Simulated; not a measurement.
**C4H6F2O: one molecule under many settings**

Aim: run C4H6F2O under a spread of inputs, and see what each costs and gives.

Computed with an electronic-structure code, Gaussian basis. Level: the settings change from run to run.

## (1) The relaxed structure

An earlier PBE0-D4 in a triple-zeta def2 set relaxation fixed the geometry.

SMILES `F[C@@H]1CCO[C@H]1F`, 13 atoms, charge 0, spin multiplicity 1.

Atoms are counted from 1 here; the program's logs count them from 0.

Bond lengths: F1–C2 1.383 Å, C2–C3 1.513 Å, C2–C6 1.519 Å, C2–H8 1.090 Å, C3–C4 1.527 Å, C3–H9 1.091 Å, C3–H10 1.089 Å, C4–O5 1.435 Å, C4–H11 1.091 Å, C4–H12 1.092 Å, O5–C6 1.366 Å, C6–F7 1.389 Å, C6–H13 1.091 Å. Angles: F1–C2–C3 110.4°, F1–C2–C6 108.3°, F1–C2–H8 108.4°, C3–C2–C6 101.3°, C3–C2–H8 115.2°, C6–C2–H8 113.1°, C2–C3–C4 102.7°, C2–C3–H9 109.0°, C2–C3–H10 111.5°, C4–C3–H9 111.3°, C4–C3–H10 113.5°, H9–C3–H10 108.8°, C3–C4–O5 106.1°, C3–C4–H11 112.7°, C3–C4–H12 112.4°, O5–C4–H11 109.0°, O5–C4–H12 107.5°, H11–C4–H12 108.9° and more.

## (2) revPBE/6-31G

Set apart from the defaults: D4 dispersion.

in.yaml

```yaml
crystal:
  periodic: [false, false, false]
  atoms:
    - {symbol: F, position_ang: [0.447917, -1.698783, 1.010070]}
    - {symbol: C, position_ang: [0.314873, -0.322250, 0.971256]}
    - {symbol: C, position_ang: [-1.008570, 0.061193, 0.347257]}
    - {symbol: C, position_ang: [-0.712748, -0.029638, -1.147765]}
    - {symbol: O, position_ang: [0.714270, 0.042025, -1.276500]}
    - {symbol: C, position_ang: [1.295296, 0.222140, -0.053807]}
    - {symbol: F, position_ang: [1.463446, 1.575008, 0.214404]}
    - {symbol: H, position_ang: [0.484684, 0.068249, 1.975000]}
    - {symbol: H, position_ang: [-1.256553, 1.082725, 0.640047]}
    - {symbol: H, position_ang: [-1.809975, -0.601574, 0.672025]}
    - {symbol: H, position_ang: [-1.162315, 0.786034, -1.716727]}
    - {symbol: H, position_ang: [-1.033623, -0.980256, -1.578559]}
    - {symbol: H, position_ang: [2.283800, -0.239571, -0.041799]}
basis:
  gaussian: {orbitals: 6-31G}
hamiltonian: {xc: {name: revPBE}, dispersion: d4}
output: {forces: true}
```

On the command line:

```console
$ dft run in.yaml --threads 4 --pin off --events-out ev --progress --plain --max-ram 11315MiB
```

Log, cut to the lines that bear on the results:

```text
Functional definition: revPBE
  name "revPBE"
  cite "Zhang & Yang, Phys. Rev. Lett. 80, 890 (1998) doi:10.1103/PhysRevLett.80.890"
  cite "Perdew, Burke & Ernzerhof, Phys. Rev. Lett. 77, 3865 (1996) doi:10.1103/PhysRevLett.77.3865"
[...]
925 factors; integrals over basis functions are off by at most 1.6e-4 eV
[...]
mean field -11719.35570988 eV, -430.6783786736 hartree, gradient 6.9e-5 eV, S^2 0.000000; 0 other end points of the search recorded, 0 dependent functions left out
[...]
reference -11719.35573360 eV, -430.6783795450 hartree; 28, 28 occupied and 47, 47 virtual orbitals, 925 factors
Total energy: -11720.30568612 eV, -430.7132896565 hartree
Atom 0 at     0.447917    -1.698783     1.010070 Å, force     0.193628    -2.484981     0.025364 eV/Å
Atom 1 at     0.314873    -0.322250     0.971256 Å, force    -0.020474     1.659499     0.482971 eV/Å
Atom 2 at    -1.008570     0.061193     0.347257 Å, force    -0.487168     0.136960     0.243389 eV/Å
Atom 3 at    -0.712748    -0.029638    -1.147765 Å, force    -1.546066    -0.081476    -0.425902 eV/Å
Atom 4 at     0.714270     0.042025    -1.276500 Å, force     0.817718    -0.365850    -1.967612 eV/Å
Atom 5 at     1.295296     0.222140    -0.053807 Å, force     1.145284    -1.446593     0.902147 eV/Å
Atom 6 at     1.463446     1.575008     0.214404 Å, force     0.283322     2.499709     0.592364 eV/Å
Atom 7 at     0.484684     0.068249     1.975000 Å, force     0.031580     0.214616     0.293821 eV/Å
Atom 8 at    -1.256553     1.082725     0.640047 Å, force    -0.084844     0.341963     0.076987 eV/Å
Atom 9 at    -1.809975    -0.601574     0.672025 Å, force    -0.266680    -0.197850     0.104542 eV/Å
Atom 10 at    -1.162315     0.786034    -1.716727 Å, force    -0.178655     0.242569    -0.189207 eV/Å
Atom 11 at    -1.033623    -0.980256    -1.578559 Å, force    -0.130498    -0.304460    -0.137743 eV/Å
Atom 12 at     2.283800    -0.239571    -0.041799 Å, force     0.242855    -0.214106    -0.001120 eV/Å
Dipole moment:    -0.415334     0.007548     0.175248 e Å
```

It took 0.5 s on 4 threads of AMD EPYC 9R45, shared host.

Largest force 2.585 eV/Å, dipole 2.17 D.

## (3) SVWN5/def2-TZVPD

in.yaml, as its differences from that of step 2:

```diff
@@ -17,4 +17,4 @@
 basis:
-  gaussian: {orbitals: 6-31G}
-hamiltonian: {xc: {name: revPBE}, dispersion: d4}
+  gaussian: {orbitals: def2-TZVPD}
+hamiltonian: {xc: {name: SVWN5}}
 output: {forces: true}
```

Launched as before.

Log, cut to the lines that bear on the results:

```text
Functional definition: SVWN5
  name "SVWN5"
  cite "Dirac, Proc. Camb. Phil. Soc. 26, 376 (1930) doi:10.1017/S0305004100016108"
  cite "Slater, Phys. Rev. 81, 385 (1951) doi:10.1103/PhysRev.81.385"
  cite "Vosko, Wilk & Nusair, Can. J. Phys. 58, 1200 (1980) doi:10.1139/p80-159"
[...]
1580 factors; their error is unknown
[...]
mean field -11643.74968359 eV, -427.8999084551 hartree, gradient 1.5e-5 eV, S^2 0.000000; 0 other end points of the search recorded, 0 dependent functions left out
[...]
reference -11643.74974166 eV, -427.8999105889 hartree; 28, 28 occupied and 294, 294 virtual orbitals, 1580 factors
Total energy: -11643.74974166 eV, -427.8999105889 hartree
Atom 0 at     0.447917    -1.698783     1.010070 Å, force    -0.008492     0.052897    -0.050929 eV/Å
Atom 1 at     0.314873    -0.322250     0.971256 Å, force    -0.151764    -0.074248    -0.528476 eV/Å
[...]
Atom 3 at    -0.712748    -0.029638    -1.147765 Å, force     0.264587     0.053918     0.501274 eV/Å
Atom 4 at     0.714270     0.042025    -1.276500 Å, force    -0.021903    -0.024058     0.181381 eV/Å
Atom 5 at     1.295296     0.222140    -0.053807 Å, force    -0.530748     0.020424    -0.059464 eV/Å
Atom 6 at     1.463446     1.575008     0.214404 Å, force    -0.042208     0.073716     0.045750 eV/Å
Atom 7 at     0.484684     0.068249     1.975000 Å, force     0.064043     0.159947     0.341321 eV/Å
Atom 8 at    -1.256553     1.082725     0.640047 Å, force    -0.059103     0.313678     0.094768 eV/Å
Atom 9 at    -1.809975    -0.601574     0.672025 Å, force    -0.221382    -0.214234     0.115894 eV/Å
Atom 10 at    -1.162315     0.786034    -1.716727 Å, force    -0.137866     0.258778    -0.170059 eV/Å
Atom 11 at    -1.033623    -0.980256    -1.578559 Å, force    -0.089637    -0.306631    -0.133200 eV/Å
Atom 12 at     2.283800    -0.239571    -0.041799 Å, force     0.354705    -0.185111     0.001911 eV/Å
Dipole moment:    -0.384292     0.007547     0.130201 e Å
```

It took 1.3 s on 4 threads of AMD EPYC 9R45, shared host.

Largest force 0.684 eV/Å, dipole 1.95 D.

## (4) B97M-V/pcseg-2

Set apart from the defaults: charge +1, multiplicity 2, high accuracy.

in.yaml, as its differences from that of step 3:

```diff
@@ -17,4 +17,7 @@
 basis:
-  gaussian: {orbitals: def2-TZVPD}
-hamiltonian: {xc: {name: SVWN5}}
+  gaussian: {orbitals: pcseg-2}
+total_charge: 1
+magnetization: {spin_polarized: true, initial_magnetization: 1}
+hamiltonian: {xc: {name: B97M-V}}
+accuracy: high
 output: {forces: true}
```

Launched as before.

Log, cut to the lines that bear on the results:

```text
Functional definition: B97M-V
  name "B97M-V"
  cite "Mardirossian & Head-Gordon, J. Chem. Phys. 142, 074111 (2015) doi:10.1063/1.4907719"
  cite "Becke, J. Chem. Phys. 107, 8554 (1997) doi:10.1063/1.475007"
  cite "Vydrov & Van Voorhis, J. Chem. Phys. 133, 244103 (2010) doi:10.1063/1.3521275"
  # Of w^i u^j: cxij and so on, Table III.
[...]
  gx(w, u) = cx00 + cx01*u + cx02*u^2 + (cx10 + cx11*u)*w
  gss(w, u) = css00 + css02*u^2 + css10*w + (css32*w^3 + css42*w^4)*u^2
  gos(w, u) = cos00 + cos01*u + cos03*u^3 + cos10*w + cos32*w^3*u^2
[...]
      + integral(e_c_pw_mod_opposite_spin*gos(b97_w_opposite, b97_u_opposite)) + vv10(b, c)
5507 factors; integrals over basis functions are off by at most 9.4e-9 eV
[...]
mean field -11717.71503961 eV, -430.6180851532 hartree, gradient 4.2e-8 eV, S^2 0.753671; 6 other end points of the search recorded, 0 dependent functions left out
[...]
Atom 3 at    -0.712748    -0.029638    -1.147765 Å, force     0.451016     0.489345     1.788940 eV/Å
Atom 4 at     0.714270     0.042025    -1.276500 Å, force    -1.603320    -0.088120    -1.296356 eV/Å
Atom 5 at     1.295296     0.222140    -0.053807 Å, force     2.395765     0.699395     1.712347 eV/Å
Atom 6 at     1.463446     1.575008     0.214404 Å, force    -0.742230    -1.002793    -0.501450 eV/Å
Atom 7 at     0.484684     0.068249     1.975000 Å, force     0.214883     0.007461    -0.323075 eV/Å
Atom 8 at    -1.256553     1.082725     0.640047 Å, force     0.038015    -0.031589     0.061816 eV/Å
Atom 9 at    -1.809975    -0.601574     0.672025 Å, force     0.078665     0.209889    -0.171215 eV/Å
Atom 10 at    -1.162315     0.786034    -1.716727 Å, force    -0.007268    -0.060214    -0.597950 eV/Å
Atom 11 at    -1.033623    -0.980256    -1.578559 Å, force     0.152699    -0.063774    -0.526160 eV/Å
Atom 12 at     2.283800    -0.239571    -0.041799 Å, force    -0.311135     0.128935    -0.195580 eV/Å
Dipole moment:    -0.590672     0.057877    -0.287016 e Å
```

Run time: 45 s. Hardware: 4 threads of AMD EPYC 9R45, shared host; peak memory 3.9 GiB.

Largest force 3.027 eV/Å, ⟨S²⟩ 0.754.

## (5) r2SCANh/STO-3G

in.yaml, as its differences from that of step 4:

```diff
@@ -17,7 +17,4 @@
 basis:
-  gaussian: {orbitals: pcseg-2}
-total_charge: 1
-magnetization: {spin_polarized: true, initial_magnetization: 1}
-hamiltonian: {xc: {name: B97M-V}}
-accuracy: high
+  gaussian: {orbitals: STO-3G}
+hamiltonian: {xc: {name: r2SCANh}}
 output: {forces: true}
```

Launched as before.

Log, cut to the lines that bear on the results:

```text
Functional definition: r2SCANh
  name "r2SCANh"
  cite "Bursch, Neugebauer, Ehlert & Grimme, J. Chem. Phys. 156, 134105 (2022) doi:10.1063/5.0086040"
  cite "Furness, Kaplan, Ning, Perdew & Sun, J. Phys. Chem. Lett. 11, 8208 (2020) doi:10.1021/acs.jpclett.0c02405"
  cite "Furness, Kaplan, Ning, Perdew & Sun, J. Phys. Chem. Lett. 11, 9248 (2020) doi:10.1021/acs.jpclett.0c03077"
  parent r2scan
[...]
602 factors; integrals over basis functions are off by at most 3.6e-5 eV
[...]
mean field -11563.30499600 eV, -424.9436207135 hartree, gradient 2.1e-5 eV, S^2 0.000000; 0 other end points of the search recorded, 0 dependent functions left out
[...]
reference -11563.30500110 eV, -424.9436209008 hartree; 28, 28 occupied and 13, 13 virtual orbitals, 602 factors
Total energy: -11563.30500110 eV, -424.9436209008 hartree
[...]
Atom 3 at    -0.712748    -0.029638    -1.147765 Å, force    -0.337261     0.097492     0.071663 eV/Å
Atom 4 at     0.714270     0.042025    -1.276500 Å, force     0.527098    -0.715624    -4.263896 eV/Å
Atom 5 at     1.295296     0.222140    -0.053807 Å, force     1.240113     1.695759     1.632508 eV/Å
Atom 6 at     1.463446     1.575008     0.214404 Å, force     0.357225     1.659453     0.224579 eV/Å
Atom 7 at     0.484684     0.068249     1.975000 Å, force    -0.000970     0.769646     0.811918 eV/Å
Atom 8 at    -1.256553     1.082725     0.640047 Å, force    -0.162901     0.288483     0.011838 eV/Å
Atom 9 at    -1.809975    -0.601574     0.672025 Å, force    -0.272560    -0.205863     0.041672 eV/Å
Atom 10 at    -1.162315     0.786034    -1.716727 Å, force    -0.455554     0.460917    -0.340856 eV/Å
Atom 11 at    -1.033623    -0.980256    -1.578559 Å, force    -0.405339    -0.572534    -0.252690 eV/Å
Atom 12 at     2.283800    -0.239571    -0.041799 Å, force     1.005835    -0.908389    -0.011995 eV/Å
Dipole moment:    -0.263104     0.002363     0.154452 e Å
```

Wall time 0.6 s (4 threads of AMD EPYC 9R45, shared host).

Largest force 4.356 eV/Å, dipole 1.47 D.

## (6) wB97X-V/def2-TZVP

in.yaml, as its differences from that of step 5:

```diff
@@ -17,4 +17,4 @@
 basis:
-  gaussian: {orbitals: STO-3G}
-hamiltonian: {xc: {name: r2SCANh}}
+  gaussian: {orbitals: def2-TZVP}
+hamiltonian: {xc: {name: wB97X-V}}
 output: {forces: true}
```

The command is unchanged.

Log, cut to the lines that bear on the results:

```text
Functional definition: wB97X-V
  name "wB97X-V"
  cite "Mardirossian & Head-Gordon, Phys. Chem. Chem. Phys. 16, 9904 (2014) doi:10.1039/C3CP54374A"
  cite "Becke, J. Chem. Phys. 107, 8554 (1997) doi:10.1063/1.475007"
  cite "Vydrov & Van Voorhis, J. Chem. Phys. 133, 244103 (2010) doi:10.1063/1.3521275"
[...]
      + integral(e_c_pw_opposite_spin*poly(b97_u_opposite, cos0, cos1)) + vv10(b, c)
1447 factors; their error is unknown
363 factors; integrals over basis functions are off by at most 4.6e-6 eV
[...]
mean field -11727.81763569 eV, -430.9893487113 hartree, gradient 5.1e-5 eV, S^2 0.000000; 0 other end points of the search recorded, 0 dependent functions left out
[...]
reference -11727.81763388 eV, -430.9893486447 hartree; 28, 28 occupied and 225, 225 virtual orbitals, 1447 factors
Total energy: -11727.81763388 eV, -430.9893486447 hartree
[...]
Atom 3 at    -0.712748    -0.029638    -1.147765 Å, force    -0.177083    -0.022969    -0.148141 eV/Å
Atom 4 at     0.714270     0.042025    -1.276500 Å, force     0.082453    -0.006673    -0.255792 eV/Å
Atom 5 at     1.295296     0.222140    -0.053807 Å, force     0.229974    -0.166359     0.104337 eV/Å
Atom 6 at     1.463446     1.575008     0.214404 Å, force     0.000751     0.231749     0.037700 eV/Å
Atom 7 at     0.484684     0.068249     1.975000 Å, force     0.015377     0.015142     0.042399 eV/Å
Atom 8 at    -1.256553     1.082725     0.640047 Å, force    -0.007322     0.052991     0.009009 eV/Å
Atom 9 at    -1.809975    -0.601574     0.672025 Å, force    -0.037094    -0.038235     0.007078 eV/Å
Atom 10 at    -1.162315     0.786034    -1.716727 Å, force    -0.013240     0.036202    -0.023136 eV/Å
Atom 11 at    -1.033623    -0.980256    -1.578559 Å, force    -0.010481    -0.042948    -0.014951 eV/Å
Atom 12 at     2.283800    -0.239571    -0.041799 Å, force     0.040550    -0.015024     0.006006 eV/Å
Dipole moment:    -0.381129     0.007653     0.144539 e Å
```

It took 4 s on 4 threads of AMD EPYC 9R45, shared host; peak memory 0.99 GiB.

Largest force 0.302 eV/Å, dipole 1.96 D.

(Continued in part 2 of 2.)
